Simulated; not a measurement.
# InPt (R-3m): further runs, part 2 of 2

Earlier steps stand in the parts before.

**4. Relaxation of the atoms, PBE (strain = -0.04)**

input.yaml reads:

```yaml
crystal:
  lattice:
    - [1.5824430615, 0.9136239275, 4.1554890734]
    - [-1.5824430615, 0.9136239275, 4.1554890734]
    - [0.0, -1.8272478551, 4.1554890734]
  atoms:
    - { symbol: Pt, position: [0.0, 0.0, 0.0] }
    - { symbol: In, position: [0.5, 0.5, 0.5] }
kpoints:
  mp_grid: { grid: [10, 10, 10] }
scf:
  occupations: { method: fermi_dirac, width: 0.05 }
hamiltonian:
  xc: pbe
  pseudopotentials: { kind: all_electron, lapw: { basis_error: 0.001 } }
output:
  forces: true
  stress: true
relax:
  f_tol: 0.005
  max_steps: 60
```

Potentials or basis: all-electron LAPW, scalar-relativistic.

The run is started by

```
> dft run input.yaml --threads 1 --pin off --max-ram 3072MiB --backend cpu --events-out ev --progress --plain --runs-dir out
```

Standard output:

```text
Warning: RAYON_NUM_THREADS=1 ignored (pool sized by the plan → 1); use --threads N
The last accepted step is kept in <dir> (removed where the run ends without a failure and the disk answers)
LAPW: plane waves up to 8.709 Å⁻¹, error target 1.0e-3 eV per atom; small_component_spin mean_spin; In in spheres of 1.336 Å, 21 of its electrons in bands, Dirac shells []; Pt in spheres of 1.348 Å, 42 of its electrons in bands, Dirac shells [] (how accurate: hamiltonian.pseudopotentials.lapw.basis_error, Limitations)
Engine: dft, aarch64-unknown-linux-gnu
Pseudopotentials: kind: all_electron
Pseudopotential: Pt, LAPW, valence charge 42, lapw/all_electron/scalar/gaussian/Pt, Koelling and Harmon's equation, gaussian nucleus
Pseudopotential: In, LAPW, valence charge 21, lapw/all_electron/scalar/gaussian/In, Koelling and Harmon's equation, gaussian nucleus
Functional definition: PBE
  parameter kappa = 0.804
  parameter beta = 0.06672455060314922
  exchange = pbe_x(kappa = kappa, mu = beta*pi^2/3)
  correlation = pbe_c(beta = beta)
Crystal: 2 atoms, lattice volume = 36.047 Å³
Basis set: ecut = 288.9755194409708 eV, 419 PW (Γ), FFT grids on a1−a3, a2−a3, a3, exchange–correlation at level 2
Bands: 38, of which v1, the nominal top of the filled ones, is band 32 counted from 1 (31 counted from 0)
Symmetry: 12 space group operations
Space group: R-3m (ITA 166), of the structure as read, at distance tolerance 3.3e-5 Å
k-points: 116 of 1000
Non-local potential: Pt, projectors of the file, none
Non-local potential: In, projectors of the file, none
Initial density: superposition of atomic densities (chi_scale 0.1, normalization cell, long waves kept (reshape's long-wave potential 0.00 eV rms))
Initial wavefunctions: plane waves of lowest kinetic energy (no species holds an atomic orbital)
Functional: x = pbe(κ = 0.804, μ = 0.2195149727645171), c = pbe(β = 0.06672455060314922)
iter 1 solved again at ethr=2.76e-4 eV; its pass at ethr=1.00e-1 eV (dr2=1.74e-1 eV) is discarded
SCF iter   1: F=—  HF=-661004.008024 eV  |F-HF|=—  |Δ(HF+E_count)|=         —  Δρ=2.65e-2  dr2=1.74e-1  ethr=2.76e-4  ⟨swp⟩=2.7  Hψ=28295  notcnv=0
preconditioner: auto → Kerker (q_TF=auto, 2.994 Å⁻¹)  [metal: Δε(μ)=0.032 eV  Ē_g=15.997 eV  σ=0.050 eV  W_gap=0.16  n_scr=14 (ndim 8)  ℏωp=29.7 eV  f_vac=0.000  D(μ)=0.82/eV (n_scr^D=2)]
SCF iter   2: F=—  HF=-661003.825138 eV  |F-HF|=—  |Δ(HF+E_count)|=   1.83e-1  Δρ=1.50e-2  dr2=1.93e-1  ethr=2.76e-4  ⟨swp⟩=2.1  Hψ=13350  notcnv=0  defer=1
SCF iter   3: F=—  HF=-661003.758452 eV  |F-HF|=—  |Δ(HF+E_count)|=   6.67e-2  Δρ=1.10e-2  dr2=5.57e-2  ethr=2.76e-4  ⟨swp⟩=2.0  Hψ=13330  notcnv=0
SCF iter   4: F=—  HF=-661003.749376 eV  |F-HF|=—  |Δ(HF+E_count)|=         —  Δρ=5.60e-3  dr2=2.30e-2  ethr=8.84e-5  ⟨swp⟩=2.0  Hψ=12625  notcnv=0
the basis was enlarged: its passes take 225.5 KiB over the memory plan, 1 of 1 planned eigensolver slots
SCF iter   5: F=—  HF=-661003.745271 eV  |F-HF|=—  |Δ(HF+E_count)|=   4.10e-3  Δρ=2.13e-3  dr2=3.00e-3  ethr=3.66e-5  ⟨swp⟩=2.0  Hψ=12708  notcnv=0
iter 6 solved again at ethr=3.13e-7 eV; its pass at ethr=4.76e-6 eV (dr2=1.97e-4 eV) is discarded
SCF iter   6: F=—  HF=-661003.745416 eV  |F-HF|=—  |Δ(HF+E_count)|=   1.45e-4  Δρ=5.09e-4  dr2=1.97e-4  ethr=3.13e-7  ⟨swp⟩=2.0  Hψ=21651  notcnv=0
SCF iter   7: F=—  HF=-661003.745060 eV  |F-HF|=—  |Δ(HF+E_count)|=   3.56e-4  Δρ=3.92e-4  dr2=7.07e-5  ethr=3.13e-7  ⟨swp⟩=2.0  Hψ=12617  notcnv=0
SCF iter   8: F=—  HF=-661003.745059 eV  |F-HF|=—  |Δ(HF+E_count)|=   1.12e-6  Δρ=1.32e-4  dr2=1.08e-5  ethr=1.12e-7  ⟨swp⟩=2.0  Hψ=12617  notcnv=0
SCF iter   9: F=—  HF=-661003.745057 eV  |F-HF|=—  |Δ(HF+E_count)|=   2.16e-6  Δρ=3.50e-5  dr2=5.53e-7  ethr=1.71e-8  ⟨swp⟩=2.0  Hψ=12617  notcnv=0
SCF iter  10: F=-661003.745057 eV  HF=-661003.745057 eV  |F-HF|=4.31e-9  |Δ(HF+E_count)|=   9.88e-8  Δρ=1.29e-5  dr2=3.82e-8  ethr=8.77e-10  ⟨swp⟩=2.0  Hψ=12617  notcnv=0
SCF 1 converged in 10 iterations: F = -661003.745057 eV  dr2 = 3.82e-8
relax step   1: F+E_penalty+E_count = -661003.74505668 eV  Δ(F+E_penalty+E_count) = +0.000e0 eV  max|allowed force component| = 9.039e-31 eV/Å  Δτ_max = 0.0000 Å  (10 SCF iters, accepted)
SCF converged after 10 iterations
Free energy (F): -661003.745057 eV
Harris-Foulkes:  -661003.745057 eV  (|F-HF|=4.31e-9)
Internal energy: -661003.737548 eV  (E = F + TS)
E sigma→0 (E₀):  -661003.741302 eV
Entropy (-TS):   -0.007509 eV (-3.754 meV/atom)
Fermi energy:    22.284896 eV
--- Per-component energies (eV) ---
  E_band       = -3944.195862
  E_kinetic    = 736878.629101
  E_xc         = -14049.471270
  E_electrostatic = -1383832.895379  (all electrons and nuclei)
  E_smearing   = -0.007509  (= −TS)
  E_closure    = 0.000000  (closes the sum)
  E_atoms      = -660994.643993  (free atoms, spherical and without spin; not in F)
  Σ components = -661003.745057   (vs F -661003.745057, Δ=0.00e0)
  Basis errors (estimates in eV, not in F): energy 3.3e-4 per atom: plane waves 2.9e-4 (1.5e-4 summed), levels above the bands 2.3e-90, relativity 6.9e-8, radial functions 4.0e-5, core shells 5.2e-7; eigenvalues (radial functions only) 1.7e-6; not estimated: angular momenta, meshes, grids; target (lapw.basis_error) 1.0e-3; muffin-tin radii In 1.336 Å, Pt 1.348 Å
--- Forces (eV/Å), atoms counted from 1 ---
  atom   1  Pt     0.00000000     0.00000000    -0.00000000
  atom   2  In    -0.00000000     0.00000000    -0.00000000
  max |Σ_I F_I| component: 1.15e-30 eV/Å
--- Stress (GPa, compression-positive) ---
        4.992902      -0.000000      -0.000000
       -0.000000       4.992902      -0.000000
       -0.000000      -0.000000      11.176571
  P = ⅓ Tr σ = 7.0541 GPa (70.541 kbar)
--- Relaxed structure (1 steps of the walk, 1 accepted, 0 SCFs on fresh bases) ---
  F+E_penalty+E_count = -661003.74505668 eV   max|allowed force component| = 9.039e-31 eV/Å
  atoms:
    - { symbol: Pt, position: [0.0, 0.0, 0.0] }
    - { symbol: In, position: [0.5, 0.5, 0.5] }
```

It took 45 s on 1 thread of Arm Neoverse V2, shared host; peak memory 0.62 GiB.

Results:

```
Free energy             : -661003.7451 eV
Pressure after relaxing : 7.1 GPa
```

Final structure:
```yaml
crystal:
  lattice:
    - [1.58244, 0.91362, 4.15549]
    - [-1.58244, 0.91362, 4.15549]
    - [0.00000, -1.82725, 4.15549]
  atoms:
    - { symbol: Pt, position: [0.00000, 0.00000, 0.00000] }
    - { symbol: In, position: [0.50000, 0.50000, 0.50000] }
```

Caveat: the relaxation stopped at its first step, so nothing moved. The run has no spin-orbit coupling, so splittings on Pt are missing.

**5. The runs side by side**

```tsv
task	level	cell	pressure (GPa)
relaxation of cell and atoms	LDA	relaxed to 20 GPa	20.0
relaxation of cell and atoms	LDA	relaxed to 30 GPa	30.0
relaxation of the atoms	PBE	atoms relaxed from: strain = -0.04	7.1
```

Alike in all rows: potentials or basis all-electron LAPW, scalar-relativistic; no spin polarisation; k mesh 10 × 10 × 10; smearing fermi-dirac 0.05 eV; basis error allowed 0.001 eV/atom.

Caveats: the volume moved by over 15 % (some runs); the relaxation stopped at its first step, so nothing moved (some runs).

Compare energies only between runs with the same functional and basis.
